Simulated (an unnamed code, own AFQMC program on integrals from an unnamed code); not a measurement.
# WHCl2 (quartet): AFQMC on the coupled-cluster ladder at distance W1–Cl2 = 4.213 Å, def2-SVP

Aim: compute WHCl2 (quartet) with auxiliary-field quantum Monte Carlo on the same integrals as coupled cluster, and set the energies side by side.

The runs use the unnamed code, Gaussian basis, and an in-house AFQMC program on its integrals; all values are calculated; def2-SVP, frozen cores.

To be run: PBE (unrestricted); r2SCAN (unrestricted); PBE0 (unrestricted); B3LYP (unrestricted); wB97M-V (unrestricted); B2PLYP (unrestricted); Phaseless AFQMC, CISD trial on ROHF; CCSD(T) on UHF; CCSDT(Q) on UHF; Phaseless AFQMC, CISD trial on UHF.

3 further runs of the same task are left out: 2 for a known fault of the program, 1 that didn't finish.

**1. What is computed**

The geometry derives from a PBE0/def2-TZVP stationary point (not a proven minimum). One bond is set to the value named and the two fragments are kept rigid. No spin-orbit coupling is included. Elements past krypton take def2 core potentials.

4 atoms, charge 0, spin multiplicity 4.

Atoms are counted from 1 here; the program's logs count them from 0.

Bond lengths: W1–Cl3 2.252 Å, W1–H4 1.716 Å. Angles: Cl3–W1–H4 115.6°.

**2. PBE (unrestricted)**

in.yaml reads:

```yaml
crystal:
  periodic: [false, false, false]
  atoms:
    - {symbol: W, position_ang: [0.000000, -0.380960, 0.245068]}
    - {symbol: Cl, position_ang: [0.000000, 1.441706, -3.553255]}
    - {symbol: Cl, position_ang: [0.000000, 0.593364, 2.275499]}
    - {symbol: H, position_ang: [0.000000, -2.096941, 0.245068]}
basis:
  gaussian: {orbitals: def2-SVP}
magnetization: {spin_polarized: true, initial_magnetization: 3}
hamiltonian: {xc: {name: PBE}}
output: {orbitals: {seedname: orbitals}}
```

Launch:

```bash
> dft run in.yaml --threads 1 --pin off --events-out ev --progress --plain --max-ram 5632MiB --backend cpu
```

Output:

```text
Functional definition: PBE
  name "PBE"
  cite "Perdew, Burke & Ernzerhof, Phys. Rev. Lett. 77, 3865 (1996) doi:10.1103/PhysRevLett.77.3865"
  parent pbe
  parameter kappa = 0.804
  parameter beta = 0.06672455060314922
  exchange = pbe_x(kappa = kappa, mu = beta*pi^2/3)
  correlation = pbe_c(beta = beta)
755 factors; their error is unknown
mean field evaluation 1: about -26862.4259 eV, gradient 2.0e1 eV
mean field evaluation 2: about -26616.4986 eV, gradient 1.1e2 eV
mean field evaluation 4: about -26746.5018 eV, gradient 1.0e2 eV
mean field evaluation 8: about -26867.1264 eV, gradient 1.0e0 eV
mean field evaluation 16: about -26867.0915 eV, gradient 3.2e-1 eV
mean field evaluation 32: about -26867.0950 eV, gradient 7.2e-4 eV
mean field evaluation 64: about -26864.6566 eV, gradient 1.3e1 eV
mean field evaluation 96: about -26863.2681 eV, gradient 1.6e1 eV
mean field evaluation 128: about -26867.0950 eV, gradient 4.5e-3 eV
mean field evaluation 160: about -26867.0906 eV, gradient 5.1e-4 eV
mean field evaluation 192: about -26867.0893 eV, gradient 2.3e-3 eV
mean field evaluation 224: about -26867.0057 eV, gradient 4.5e-1 eV
mean field evaluation 256: about -26867.0065 eV, gradient 1.7e0 eV
mean field evaluation 288: about -26853.6211 eV, gradient 2.7e1 eV
mean field evaluation 320: about -26866.3818 eV, gradient 4.0e0 eV
mean field evaluation 352: about -26867.0558 eV, gradient 1.6e-1 eV
mean field -26867.09503839 eV, -987.3475314897 hartree, gradient 5.4e-6 eV, S^2 4.351927; 24 other end points of the search recorded, 0 dependent functions left out
reference -26867.09509155 eV, -987.3475334431 hartree; 26, 23 occupied and 47, 50 virtual orbitals, 755 factors
Total energy: -26867.09509155 eV, -987.3475334431 hartree
```

Run time: 48 s. Hardware: 1 thread of AMD EPYC 7R13 (Zen 3), shared host; peak memory 1.7 GiB.

From the report: ⟨S²⟩ of the determinant 4.352 (pure quartet: 3.75). The determinant is far from a pure spin state, so its energy mixes those of several spin states (harmless only where they are near-degenerate, as at dissociation).

**3. r2SCAN (unrestricted)**

Changes to in.yaml since step 2:

```diff
@@ -10,3 +10,2 @@
 magnetization: {spin_polarized: true, initial_magnetization: 3}
-hamiltonian: {xc: {name: PBE}}
-output: {orbitals: {seedname: orbitals}}
+hamiltonian: {xc: {name: r2SCAN}}
```

Same command.

Output, shortened:

```text
Functional definition: r2SCAN
  name "r2SCAN"
  cite "Furness, Kaplan, Ning, Perdew & Sun, J. Phys. Chem. Lett. 11, 8208 (2020) doi:10.1021/acs.jpclett.0c02405"
  cite "Furness, Kaplan, Ning, Perdew & Sun, J. Phys. Chem. Lett. 11, 9248 (2020) doi:10.1021/acs.jpclett.0c03077"
  parent r2scan
[...]
755 factors; their error is unknown
[...]
mean field -26875.93540040 eV, -987.6724088015 hartree, gradient 4.9e-6 eV, S^2 4.415791; 27 other end points of the search recorded, 0 dependent functions left out
reference -26875.93542603 eV, -987.6724097433 hartree; 26, 23 occupied and 47, 50 virtual orbitals, 755 factors
Total energy: -26875.93542603 eV, -987.6724097433 hartree
```

Run time: 3 min. Hardware: 1 thread of AMD EPYC 7R13 (Zen 3), shared host; peak memory 1.7 GiB.

From the report: ⟨S²⟩ of the determinant 4.416 (pure quartet: 3.75). The determinant is far from a pure spin state, so its energy mixes those of several spin states (harmless only where they are near-degenerate, as at dissociation).

**4. PBE0 (unrestricted)**

Changes to in.yaml since step 3:

```diff
@@ -10,2 +10,3 @@
 magnetization: {spin_polarized: true, initial_magnetization: 3}
-hamiltonian: {xc: {name: r2SCAN}}
+hamiltonian: {xc: {name: PBE0}}
+output: {orbitals: {seedname: orbitals}}
```

Launched as before.

Output, shortened:

```text
Functional definition: PBE0
  name "PBE0"
  cite "Adamo & Barone, J. Chem. Phys. 110, 6158 (1999) doi:10.1063/1.478522"
  cite "Perdew, Burke & Ernzerhof, Phys. Rev. Lett. 77, 3865 (1996) doi:10.1103/PhysRevLett.77.3865"
  parent pbe
[...]
688 factors; integrals over basis functions are off by at most 9.6e-4 eV
[...]
mean field -26867.72644221 eV, -987.3707351520 hartree, gradient 5.5e-6 eV, S^2 4.468302; 13 other end points of the search recorded, 0 dependent functions left out
reference -26867.72648240 eV, -987.3707366291 hartree; 26, 23 occupied and 47, 50 virtual orbitals, 688 factors
Total energy: -26867.72648240 eV, -987.3707366291 hartree
```

It took 33 s on 1 thread of AMD EPYC 7R13 (Zen 3), shared host; peak memory 1.7 GiB.

From the report: ⟨S²⟩ of the determinant 4.468 (pure quartet: 3.75). The determinant is far from a pure spin state, so its energy mixes those of several spin states (harmless only where they are near-degenerate, as at dissociation).

**5. B3LYP (unrestricted)**

Changes to in.yaml since step 4:

```diff
@@ -10,3 +10,2 @@
 magnetization: {spin_polarized: true, initial_magnetization: 3}
-hamiltonian: {xc: {name: PBE0}}
-output: {orbitals: {seedname: orbitals}}
+hamiltonian: {xc: {name: B3LYP}}
```

Launched as before.

Output, shortened:

```text
Functional definition: B3LYP
  name "B3LYP"
  cite "Stephens, Devlin, Chabalowski & Frisch, J. Phys. Chem. 98, 11623 (1994) doi:10.1021/j100096a001"
  cite "Becke, Phys. Rev. A 38, 3098 (1988) doi:10.1103/PhysRevA.38.3098"
  cite "Lee, Yang & Parr, Phys. Rev. B 37, 785 (1988) doi:10.1103/PhysRevB.37.785"
  cite "Vosko, Wilk & Nusair, Can. J. Phys. 58, 1200 (1980) doi:10.1139/p80-159"
[...]
688 factors; integrals over basis functions are off by at most 9.6e-4 eV
[...]
mean field -26877.72077072 eV, -987.7380199504 hartree, gradient 6.8e-6 eV, S^2 4.408214; 15 other end points of the search recorded, 0 dependent functions left out
reference -26877.72104432 eV, -987.7380300051 hartree; 26, 23 occupied and 47, 50 virtual orbitals, 688 factors
Total energy: -26877.72104432 eV, -987.7380300051 hartree
```

Run time: 45 s. Hardware: 1 thread of AMD EPYC 7R13 (Zen 3), shared host; peak memory 1.7 GiB.

From the report: ⟨S²⟩ of the determinant 4.408 (pure quartet: 3.75). The determinant is far from a pure spin state, so its energy mixes those of several spin states (harmless only where they are near-degenerate, as at dissociation).

**6. wB97M-V (unrestricted)**

Changes to in.yaml since step 5:

```diff
@@ -10,2 +10,3 @@
 magnetization: {spin_polarized: true, initial_magnetization: 3}
-hamiltonian: {xc: {name: B3LYP}}
+hamiltonian: {xc: {name: wB97M-V}}
+output: {orbitals: {seedname: orbitals}}
```

Same command.

Output, shortened:

```text
Functional definition: wB97M-V
  name "wB97M-V"
  cite "Mardirossian & Head-Gordon, J. Chem. Phys. 144, 214110 (2016) doi:10.1063/1.4952647"
  cite "Becke, J. Chem. Phys. 107, 8554 (1997) doi:10.1063/1.475007"
  cite "Vydrov & Van Voorhis, J. Chem. Phys. 133, 244103 (2010) doi:10.1063/1.3521275"
  # Of w^i u^j: cxij and so on, Table III.
[...]
  gx(w, u) = 1 - cx + cx01*u + cx10*w
  gss(w, u) = css00 + css04*u^4 + css10*w + css20*w^2 + css43*w^4*u^3
  gos(w, u) = cos00 + cos10*w + (cos20 + cos21*u)*w^2 + (cos60 + cos61*u)*w^6
[...]
      + integral(e_c_pw_mod_opposite_spin*gos(b97_w_opposite, b97_u_opposite)) + vv10(b, c)
688 factors; integrals over basis functions are off by at most 9.6e-4 eV
160 factors; integrals over basis functions are off by at most 5.4e-4 eV
[...]
mean field -26872.06687037 eV, -987.5302429451 hartree, gradient 4.6e-6 eV, S^2 4.606051; 16 other end points of the search recorded, 0 dependent functions left out
reference -26872.06692744 eV, -987.5302450424 hartree; 26, 23 occupied and 47, 50 virtual orbitals, 688 factors
Total energy: -26872.06692744 eV, -987.5302450424 hartree
```

Run time: 3.7 min. Hardware: 1 thread of AMD EPYC 7R13 (Zen 3), shared host; peak memory 1.7 GiB.

From the report: ⟨S²⟩ of the determinant 4.606 (pure quartet: 3.75). The determinant is far from a pure spin state, so its energy mixes those of several spin states (harmless only where they are near-degenerate, as at dissociation).

**7. B2PLYP (unrestricted)**

Changes to in.yaml since step 6:

```diff
@@ -10,3 +10,3 @@
 magnetization: {spin_polarized: true, initial_magnetization: 3}
-hamiltonian: {xc: {name: wB97M-V}}
-output: {orbitals: {seedname: orbitals}}
+hamiltonian: {xc: {name: B2PLYP}}
+correlation: {electrons: outside_noble_gas}
```

Same command.

Output, shortened:

```text
Functional definition: B2PLYP
  name "B2PLYP"
  cite "Grimme, J. Chem. Phys. 124, 034108 (2006) doi:10.1063/1.2148954"
  cite "Becke, Phys. Rev. A 38, 3098 (1988) doi:10.1103/PhysRevA.38.3098"
  cite "Lee, Yang & Parr, Phys. Rev. B 37, 785 (1988) doi:10.1103/PhysRevB.37.785"
[...]
688 factors; integrals over basis functions are off by at most 9.6e-4 eV
[...]
mean field -26859.12572187 eV, -987.0546645094 hartree, gradient 1.6e-6 eV, S^2 4.660331; 16 other end points of the search recorded, 0 dependent functions left out
14 core orbitals not correlated: weight in the atoms' cores, before any rotation towards them, 0.998 or more for the frozen orbitals, at most 0.001 for the correlated occupied ones
reference -26859.12589324 eV, -987.0546708071 hartree; 12, 9 occupied and 47, 50 virtual orbitals, 688 factors
second order -11.75744846 eV of doubles, -0.00000000 eV of singles
Total energy: -26862.30040432 eV, -987.1713319377 hartree
```

Wall time 65 s (1 thread of AMD EPYC 7R13 (Zen 3), shared host); peak memory 1.7 GiB.

From the report: ⟨S²⟩ of the determinant 4.660 (pure quartet: 3.75). The determinant is far from a pure spin state, so its energy mixes those of several spin states (harmless only where they are near-degenerate, as at dissociation).

(Continued in part 2 of 2.)
